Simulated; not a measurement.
**AlGaN (doublet): correlated methods under varied settings at a displaced geometry (v1)**

Aim: run AlGaN (doublet) at one geometry under a spread of methods and options, and see what each costs and gives.

Program: an electronic-structure code, Gaussian basis. Level of theory: the settings change from run to run. These are calculated values, not measurements.

29 further runs of the same task are left out: 9 for a known fault of the program, 10 that didn't finish, 10 set aside as unsound or not needed.

### 1 The system

The geometry is a PBE0/def2-TZVP stationary point (not a proven minimum) with its atoms shifted at random (size 0.040 Å). No spin-orbit coupling is included. The filled d shell of Ga may be among the frozen orbitals whatever the setting's name suggests; the logs give the count.

3 atoms, charge 0, spin multiplicity 2.

Atoms are counted from 1 here; the program's logs count them from 0.

Bond lengths: Al1–N2 1.697 Å, N2–Ga3 1.739 Å. Angles: Al1–N2–Ga3 177.0°.

### 2 BCCD on ROHF/STO-3G

in.yaml

```yaml
crystal:
  periodic: [false, false, false]
  atoms:
    - {symbol: Al, position_ang: [-0.015433, -0.009008, -1.710460]}
    - {symbol: N, position_ang: [-0.016266, -0.025151, -0.013213]}
    - {symbol: Ga, position_ang: [0.031698, 0.034159, 1.723673]}
basis:
  gaussian: {orbitals: STO-3G}
magnetization: {spin_polarized: false, initial_magnetization: 1}
correlation: {method: bccd, electrons: valence}
```

Command:

```console
$ dft run in.yaml --threads 1 --pin off --events-out ev --progress --plain --max-ram 2393MiB
```

Output (excerpt; [...] marks lines left out):

```text
Functional definition: HF
  name "HF"
  cite "Fock, Z. Phys. 61, 126 (1930) doi:10.1007/BF01340294"
  parent pbe
[...]
337 factors; integrals over basis functions are off by at most 3.6e-5 eV
[...]
mean field -59694.39295397 eV, -2193.7284787455 hartree, gradient 2.1e-6 eV, S^2 0.750000; 14 other end points of the search recorded, 0 dependent functions left out
[...]
determinant -59694.39295397 eV, -2193.7284787455 hartree, with singles and doubles -59699.43762752 eV, -2193.9138670791 hartree
determinant -59694.39072417 eV, -2193.7283968020 hartree, with singles and doubles -59699.41839009 eV, -2193.9131601167 hartree
determinant -59694.39072085 eV, -2193.7283966800 hartree, with singles and doubles -59699.41839477 eV, -2193.9131602887 hartree
determinant -59694.38993118 eV, -2193.7283676603 hartree, with singles and doubles -59699.42492250 eV, -2193.9134001782 hartree
determinant -59686.28694091 eV, -2193.4305882600 hartree, with singles and doubles -59691.40503668 eV, -2193.6186748106 hartree
determinant -59694.39295397 eV, -2193.7284787455 hartree, with singles and doubles -59699.44329554 eV, -2193.9140753750 hartree
determinant -59694.39072417 eV, -2193.7283968020 hartree, with singles and doubles -59699.41995992 eV, -2193.9132178069 hartree
determinant -59694.39072085 eV, -2193.7283966800 hartree, with singles and doubles -59699.41995013 eV, -2193.9132174471 hartree
determinant -59694.38993118 eV, -2193.7283676603 hartree, with singles and doubles -59699.42146576 eV, -2193.9132731454 hartree
unrestricted determinant -59695.11652339 eV, -2193.7550694313 hartree, S^2 1.7095
15 core orbitals not correlated: weight in the atoms' cores, before any rotation towards them, 0.999 or more for the frozen orbitals, at most 0.001 for the correlated occupied ones
reference -59694.39295397 eV, -2193.7284787455 hartree; 11, 10 occupied and 6, 7 virtual orbitals, 337 factors
second order -5.27108817 eV of doubles, -0.00408788 eV of singles
cycle   1  -5.01458928 eV  change    3.6e-2 eV  update   7.0e-2
[...]
cycle  11  -4.99665163 eV  change   -1.6e-5 eV  update   2.3e-5
WARN: the results are in doubt because among natural orbitals full CI differs from the method by -0.255 eV
Total energy: -59699.38960560 eV, -2193.9121023061 hartree
In doubt: among natural orbitals full CI differs from the method by -0.255 eV
```

It took 18 s on 1 thread of Arm Neoverse V1, shared host.

From the report: correlation -4.9967 eV; largest double amplitude 0.15. Mind the lines of doubt at the end of the log.

### 3 MP2 on UHF/cc-pVDZ

in.yaml

```yaml
crystal:
  periodic: [false, false, false]
  atoms:
    - {symbol: Al, position_ang: [-0.015433, -0.009008, -1.710460]}
    - {symbol: N, position_ang: [-0.016266, -0.025151, -0.013213]}
    - {symbol: Ga, position_ang: [0.031698, 0.034159, 1.723673]}
basis:
  gaussian: {orbitals: cc-pVDZ}
magnetization: {spin_polarized: true, initial_magnetization: 1}
hamiltonian: {pseudopotentials: {relativity: scalar}}
correlation: {method: mp2, electrons: outside_noble_gas}
output: {forces: true}
```

Same command.

Output (excerpt; [...] marks lines left out):

```text
Functional definition: HF
  name "HF"
  cite "Fock, Z. Phys. 61, 126 (1930) doi:10.1007/BF01340294"
  parent pbe
[...]
643 factors; integrals over basis functions are off by at most 3.5e-4 eV
[...]
mean field -60817.71755818 eV, -2235.0098965337 hartree, gradient 5.4e-11 eV, S^2 1.048252; 14 other end points of the search recorded, 0 dependent functions left out
20 core orbitals not correlated: weight in the atoms' cores, before any rotation towards them, 0.867 or more for the frozen orbitals, at most 0.127 for the correlated occupied ones
reference -60817.71755818 eV, -2235.0098965337 hartree; 6, 5 occupied and 33, 34 virtual orbitals, 643 factors
second order -5.76457625 eV of doubles, -0.00000000 eV of singles
[...]
Total energy: -60823.48213444 eV, -2235.2217408037 hartree
Relativity: scalar
Atom 0 at    -0.015433    -0.009008    -1.710460 Å, force     0.016072     0.042200    -1.969897 eV/Å
Atom 1 at    -0.016266    -0.025151    -0.013213 Å, force    -0.100446    -0.151209    -0.550946 eV/Å
Atom 2 at     0.031698     0.034159     1.723673 Å, force     0.084374     0.109009     2.520843 eV/Å
Dipole moment:    -0.012486    -0.018453    -0.107631 e Å
```

Run time: 24 s. Hardware: 1 thread of Arm Neoverse V1, shared host.

From the report: ⟨S²⟩ of the determinant 1.048 (pure doublet: 0.75).

### 4 MRCISD+Q(11,7)/STO-3G

in.yaml

```yaml
crystal:
  periodic: [false, false, false]
  atoms:
    - {symbol: Al, position_ang: [-0.015433, -0.009008, -1.710460]}
    - {symbol: N, position_ang: [-0.016266, -0.025151, -0.013213]}
    - {symbol: Ga, position_ang: [0.031698, 0.034159, 1.723673]}
basis:
  gaussian: {orbitals: STO-3G}
magnetization: {spin_polarized: false, initial_magnetization: 1}
correlation: {method: fic_mrcisd_q, electrons: valence, active_space: {window: {electrons: 11, orbitals: 7}}}
```

Launched as before.

Output (excerpt; [...] marks lines left out):

```text
Functional definition: HF
  name "HF"
  cite "Fock, Z. Phys. 61, 126 (1930) doi:10.1007/BF01340294"
  parent pbe
[...]
337 factors; integrals over basis functions are off by at most 3.6e-5 eV
[...]
mean field -59694.39295397 eV, -2193.7284787455 hartree, gradient 2.1e-6 eV, S^2 0.750000; 13 other end points of the search recorded, 0 dependent functions left out
reference -59694.39295397 eV, -2193.7284787455 hartree; 26, 25 occupied and 6, 7 virtual orbitals, 337 factors
state -59695.71224619 eV, -2193.7769618404 hartree
contracted CI cycle   1: correlation 0.00000000 eV, 0.0000000000 hartree, residual 1.13e1 eV
contracted CI cycle   2: correlation -2.93595209 eV, -0.1078942493 hartree, residual 3.18e0 eV
contracted CI cycle   3: correlation -3.30618776 eV, -0.1215001593 hartree, residual 1.14e0 eV
[...]
contracted CI cycle   6: correlation -3.35633943 eV, -0.1233431991 hartree, residual 7.03e-2 eV
contracted CI cycle   7: correlation -3.35648907 eV, -0.1233486980 hartree, residual 4.45e-2 eV
contracted CI cycle   8: correlation -3.35655359 eV, -0.1233510693 hartree, residual 2.81e-2 eV
contracted CI cycle   9: correlation -3.35658094 eV, -0.1233520743 hartree, residual 1.55e-2 eV
contracted CI cycle  10: correlation -3.35658883 eV, -0.1233523643 hartree, residual 8.65e-3 eV
contracted CI cycle  11: correlation -3.35659078 eV, -0.1233524358 hartree, residual 4.53e-3 eV
contracted CI cycle  12: correlation -3.35659141 eV, -0.1233524591 hartree, residual 2.41e-3 eV
contracted CI cycle  13: correlation -3.35659162 eV, -0.1233524668 hartree, residual 1.47e-3 eV
contracted CI cycle  14: correlation -3.35659170 eV, -0.1233524697 hartree, residual 9.58e-4 eV
state -59695.71224619 eV, -2193.7769618404 hartree; corrected -59699.51128954 eV, -2193.9165741086 hartree
Total energy: -59699.51128954 eV, -2193.9165741086 hartree
```

It took 17 s on 1 thread of Arm Neoverse V1, shared host.

From the report: 75 determinants; active occupations 2.00, 2.00, 2.00, 2.00, 1.82, 1.00, 0.19.

### 5 CCSD/6-31G*

in.yaml

```yaml
crystal:
  periodic: [false, false, false]
  atoms:
    - {symbol: Al, position_ang: [-0.015433, -0.009008, -1.710460]}
    - {symbol: N, position_ang: [-0.016266, -0.025151, -0.013213]}
    - {symbol: Ga, position_ang: [0.031698, 0.034159, 1.723673]}
basis:
  gaussian: {orbitals: "6-31G*"}
magnetization: {spin_polarized: false, initial_magnetization: 1}
hamiltonian: {xc: {name: B3LYP}}
correlation: {method: ccsd, electrons: outside_noble_gas}
```

The command is unchanged.

Output (excerpt; [...] marks lines left out):

```text
Functional definition: B3LYP
  name "B3LYP"
  cite "Stephens, Devlin, Chabalowski & Frisch, J. Phys. Chem. 98, 11623 (1994) doi:10.1021/j100096a001"
  cite "Becke, Phys. Rev. A 38, 3098 (1988) doi:10.1103/PhysRevA.38.3098"
  cite "Lee, Yang & Parr, Phys. Rev. B 37, 785 (1988) doi:10.1103/PhysRevB.37.785"
  cite "Vosko, Wilk & Nusair, Can. J. Phys. 58, 1200 (1980) doi:10.1139/p80-159"
[...]
613 factors; integrals over basis functions are off by at most 1.1e-3 eV
[...]
mean field -60457.94447265 eV, -2221.7884795031 hartree, gradient 4.6e-6 eV, S^2 0.750000; 2 other end points of the search recorded, 0 dependent functions left out
[...]
20 core orbitals not correlated: weight in the atoms' cores, before any rotation towards them, 0.953 or more for the frozen orbitals, at most 0.041 for the correlated occupied ones
reference -60388.64071746 eV, -2219.2416134759 hartree; 6, 5 occupied and 43, 44 virtual orbitals, 613 factors
second order -8.10047476 eV of doubles, -0.41596537 eV of singles
cycle   1  -7.64541238 eV  change    3.7e-1 eV  update   1.2e-1
[...]
cycle  15  -8.15164789 eV  change    5.0e-7 eV  update   1.7e-6
WARN: these amplitudes may be one of several solutions (largest doubles amplitude 0.07, level shift 1.49 eV)
Total energy: -60396.79236535 eV, -2219.5411810105 hartree
```

Run time: 24 s. Hardware: 1 thread of Arm Neoverse V1, shared host.

From the report: correlation -8.1516 eV; T1 0.022; largest double amplitude 0.07. The orbitals are Kohn-Sham ones, so correlation energy and T1 don't compare with those on Hartree-Fock orbitals. The report flags that the cluster equations may have other roots.

### 6 HF/cc-pVDZ

in.yaml, as its differences from that of step 5:

```diff
@@ -7,5 +7,6 @@
 basis:
-  gaussian: {orbitals: "6-31G*"}
+  gaussian: {orbitals: cc-pVDZ, fitting: {mean_field: def2-universal-jkfit}}
 magnetization: {spin_polarized: false, initial_magnetization: 1}
-hamiltonian: {xc: {name: B3LYP}}
-correlation: {method: ccsd, electrons: outside_noble_gas}
+hamiltonian: {xc: hf}
+accuracy: high
+output: {orbitals: {seedname: orbitals}}
```

The command is unchanged.

Output (excerpt; [...] marks lines left out):

```text
Functional definition: HF
  name "HF"
  cite "Fock, Z. Phys. 61, 126 (1930) doi:10.1007/BF01340294"
  parent pbe
[...]
471 factors; integrals over basis functions are off by at most 5.7e-2 eV
[...]
mean field -60396.83533659 eV, -2219.5427601742 hartree, gradient 1.5e-8 eV, S^2 0.750000; 4 other end points of the search recorded, 0 dependent functions left out
reference -60396.83533659 eV, -2219.5427601742 hartree; 26, 25 occupied and 33, 34 virtual orbitals, 471 factors
Total energy: -60396.83533659 eV, -2219.5427601742 hartree
```

Run time: 7 s. Hardware: 1 thread of Arm Neoverse V1, shared host.

### 7 CASSCF(7,5)/cc-pVDZ

in.yaml

```yaml
crystal:
  periodic: [false, false, false]
  atoms:
    - {symbol: Al, position_ang: [-0.015433, -0.009008, -1.710460]}
    - {symbol: N, position_ang: [-0.016266, -0.025151, -0.013213]}
    - {symbol: Ga, position_ang: [0.031698, 0.034159, 1.723673]}
basis:
  gaussian: {orbitals: cc-pVDZ}
magnetization: {spin_polarized: false, initial_magnetization: 1}
correlation: {active_space: {window: {electrons: 7, orbitals: 5}}}
scf: {lower_state_search: full}
output: {forces: true}
```

The command is unchanged.

Output (excerpt; [...] marks lines left out):

```text
Functional definition: HF
  name "HF"
  cite "Fock, Z. Phys. 61, 126 (1930) doi:10.1007/BF01340294"
  parent pbe
[...]
644 factors; integrals over basis functions are off by at most 3.5e-4 eV
[...]
mean field -60396.83836487 eV, -2219.5428714615 hartree, gradient 2.8e-6 eV, S^2 0.750000; 18 other end points of the search recorded, 0 dependent functions left out
reference -60396.83836487 eV, -2219.5428714615 hartree; 26, 25 occupied and 33, 34 virtual orbitals, 644 factors
state -60397.37086036 eV, -2219.5624403099 hartree
the orbitals are reached from a further start. From the first start the search ends at -60397.25481353 eV, -2219.5581756674 hartree
[...]
Total energy: -60397.37086036 eV, -2219.5624403099 hartree
Atom 0 at    -0.015433    -0.009008    -1.710460 Å, force     0.004572     0.006707     0.045138 eV/Å
Atom 1 at    -0.016266    -0.025151    -0.013213 Å, force    -0.086018    -0.108841    -2.831945 eV/Å
Atom 2 at     0.031698     0.034159     1.723673 Å, force     0.081446     0.102135     2.786807 eV/Å
Dipole moment:    -0.003121     0.002486    -0.838295 e Å
```

It took 43 s on 1 thread of Arm Neoverse V1, shared host.

From the report: 50 determinants; active occupations 2.00, 1.98, 1.94, 1.02, 0.06.

### 8 NEVPT2(1,2)/6-31G

in.yaml

```yaml
crystal:
  periodic: [false, false, false]
  atoms:
    - {symbol: Al, position_ang: [-0.015433, -0.009008, -1.710460]}
    - {symbol: N, position_ang: [-0.016266, -0.025151, -0.013213]}
    - {symbol: Ga, position_ang: [0.031698, 0.034159, 1.723673]}
basis:
  gaussian: {orbitals: 6-31G}
magnetization: {spin_polarized: false, initial_magnetization: 1}
correlation: {method: sc_nevpt2, electrons: outside_noble_gas, active_space: {window: {electrons: 1, orbitals: 2}}}
```

The command is unchanged.

Output (excerpt; [...] marks lines left out):

```text
Functional definition: HF
  name "HF"
  cite "Fock, Z. Phys. 61, 126 (1930) doi:10.1007/BF01340294"
  parent pbe
[...]
523 factors; integrals over basis functions are off by at most 3.5e-4 eV
[...]
mean field -60387.98555634 eV, -2219.2175367489 hartree, gradient 1.8e-6 eV, S^2 0.750000; 17 other end points of the search recorded, 0 dependent functions left out
reference -60387.98555634 eV, -2219.2175367489 hartree; 26, 25 occupied and 25, 26 virtual orbitals, 523 factors
state -60387.98555634 eV, -2219.2175367489 hartree
state -60387.98555634 eV, -2219.2175367489 hartree; corrected -60391.60177097 eV, -2219.3504301852 hartree
state -60387.75561798 eV, -2219.2090866699 hartree
state -60387.75561798 eV, -2219.2090866699 hartree; corrected -60393.00955148 eV, -2219.4021651648 hartree
state -60387.75561798 eV, -2219.2090866699 hartree; corrected -60393.00955148 eV, -2219.4021651648 hartree
WARN: 1 active orbitals are nearly empty or full. The corrections depend on them more than the energy does, and are more stable in an active space without them
WARN: the results are in doubt because another end's mean lies 0.230 eV lower, and its corrected mean 1.408 eV higher
Total energy: -60393.00955148 eV, -2219.4021651648 hartree
In doubt: another end's mean lies 0.230 eV lower, and its corrected mean 1.408 eV higher
```

Wall time 28 s (1 thread of Arm Neoverse V1, shared host).

From the report: 2 determinants; active occupations 1.00, 0.00. The program marks this result as in doubt; its last lines say why.

### 9 MP2 on ROHF/cc-pVDZ

in.yaml

```yaml
crystal:
  periodic: [false, false, false]
  atoms:
    - {symbol: Al, position_ang: [-0.015433, -0.009008, -1.710460]}
    - {symbol: N, position_ang: [-0.016266, -0.025151, -0.013213]}
    - {symbol: Ga, position_ang: [0.031698, 0.034159, 1.723673]}
basis:
  gaussian: {orbitals: cc-pVDZ}
magnetization: {spin_polarized: false, initial_magnetization: 1}
correlation: {method: mp2, electrons: outside_noble_gas}
output: {forces: true}
```

The command is unchanged.

Output (excerpt; [...] marks lines left out):

```text
Functional definition: HF
  name "HF"
  cite "Fock, Z. Phys. 61, 126 (1930) doi:10.1007/BF01340294"
  parent pbe
[...]
644 factors; integrals over basis functions are off by at most 3.5e-4 eV
[...]
mean field -60396.83836487 eV, -2219.5428714615 hartree, gradient 2.8e-6 eV, S^2 0.750000; 10 other end points of the search recorded, 0 dependent functions left out
[...]
20 core orbitals not correlated: weight in the atoms' cores, before any rotation towards them, 0.867 or more for the frozen orbitals, at most 0.127 for the correlated occupied ones
reference -60396.83836487 eV, -2219.5428714615 hartree; 6, 5 occupied and 33, 34 virtual orbitals, 644 factors
second order -5.77787370 eV of doubles, -0.05876779 eV of singles
[...]
Total energy: -60402.67500636 eV, -2219.7573640802 hartree
Atom 0 at    -0.015433    -0.009008    -1.710460 Å, force    -0.003417     0.035858    -4.705194 eV/Å
Atom 1 at    -0.016266    -0.025151    -0.013213 Å, force    -0.131792    -0.201278    -0.393640 eV/Å
Atom 2 at     0.031698     0.034159     1.723673 Å, force     0.135209     0.165420     5.098834 eV/Å
Dipole moment:    -0.001756    -0.003011     0.032455 e Å
```

Run time: 30 s. Hardware: 1 thread of Arm Neoverse V1, shared host.

### 10 CCSD(T) on UHF/def2-mTZVP

in.yaml

```yaml
crystal:
  periodic: [false, false, false]
  atoms:
    - {symbol: Al, position_ang: [-0.015433, -0.009008, -1.710460]}
    - {symbol: N, position_ang: [-0.016266, -0.025151, -0.013213]}
    - {symbol: Ga, position_ang: [0.031698, 0.034159, 1.723673]}
basis:
  gaussian: {orbitals: def2-mTZVP}
magnetization: {spin_polarized: true, initial_magnetization: 1}
correlation: {method: ccsd_t, electrons: outside_noble_gas}
```

Same command.

Output (excerpt; [...] marks lines left out):

```text
Functional definition: HF
  name "HF"
  cite "Fock, Z. Phys. 61, 126 (1930) doi:10.1007/BF01340294"
  parent pbe
[...]
674 factors; integrals over basis functions are off by at most 1.1e-3 eV
[...]
mean field -60398.48868457 eV, -2219.6035195919 hartree, gradient 4.7e-6 eV, S^2 1.032778; 20 other end points of the search recorded, 0 dependent functions left out
determinant -60398.48868457 eV, -2219.6035195919 hartree, with singles and doubles -60405.52746638 eV, -2219.8621900523 hartree
determinant -60398.48736346 eV, -2219.6034710421 hartree, with singles and doubles -60405.52878731 eV, -2219.8622385956 hartree
determinant -60398.42712455 eV, -2219.6012573028 hartree, with singles and doubles -60405.31238344 eV, -2219.8542859001 hartree
determinant -60398.42473809 eV, -2219.6011696023 hartree, with singles and doubles -60405.31409245 eV, -2219.8543487051 hartree
[...]
determinant -60396.11370501 eV, -2219.5162407029 hartree, with singles and doubles -60402.25586320 eV, -2219.7419608532 hartree
determinant -60398.48868457 eV, -2219.6035195919 hartree, with singles and doubles -60405.27808687 eV, -2219.8530255242 hartree
determinant -60398.48736346 eV, -2219.6034710421 hartree, with singles and doubles -60405.27886801 eV, -2219.8530542309 hartree
determinant -60398.26373850 eV, -2219.5952529762 hartree, with singles and doubles -60406.04635978 eV, -2219.8812590330 hartree
20 core orbitals not correlated: weight in the atoms' cores, before any rotation towards them, 0.927 or more for the frozen orbitals, at most 0.068 for the correlated occupied ones
reference -60398.26373850 eV, -2219.5952529762 hartree; 6, 5 occupied and 51, 52 virtual orbitals, 674 factors
second order -7.44898874 eV of doubles, -0.00000000 eV of singles
cycle   1  -7.78262145 eV  change   -1.7e-7 eV  update   4.4e-6
perturbative correction -0.47773728 eV, -0.0175565214 hartree
Total energy: -60406.52409723 eV, -2219.8988155605 hartree
```

Wall time 1.8 min (1 thread of Arm Neoverse V1, shared host).

From the report: ⟨S²⟩ of the determinant 0.813 (pure doublet: 0.75); correlation -8.2604 eV; T1 0.036; largest double amplitude 0.06.

### 11 All runs side by side

 † marks a result that the program doubts.

```tsv
level	correlated	functions	energy (eV)	time
BCCD on ROHF/STO-3G †	valence	32	-59699.3896	18 s
MP2 on UHF/cc-pVDZ (relativity set)	outside noble gas	59	-60823.4821	24 s
MRCISD+Q(11,7)/STO-3G	valence	32	-59699.5113	17 s
CCSD/6-31G* (on B3LYP orbitals) †	outside noble gas	69	-60396.7924	24 s
HF/cc-pVDZ		59	-60396.8353	7 s
CASSCF(7,5)/cc-pVDZ		59	-60397.3709	43 s
NEVPT2(1,2)/6-31G †	outside noble gas	51	-60393.0096	28 s
MP2 on ROHF/cc-pVDZ	outside noble gas	59	-60402.6750	30 s
CCSD(T) on UHF/def2-mTZVP	outside noble gas	77	-60406.5241	1.8 min
```

### 12 Summary of results

| quantity | value |
| --- | --- |
| runs | 9 |
| quickest | HF/cc-pVDZ, 7 s |
| slowest | CCSD(T) on UHF/def2-mTZVP, 1.8 min |

What this shows: Total energies in different bases, with other cores or another treatment of relativity can't be set against each other. CCSD(T) on UHF/def2-mTZVP took 15 times as long as HF/cc-pVDZ; the jobs differ in more than the method.
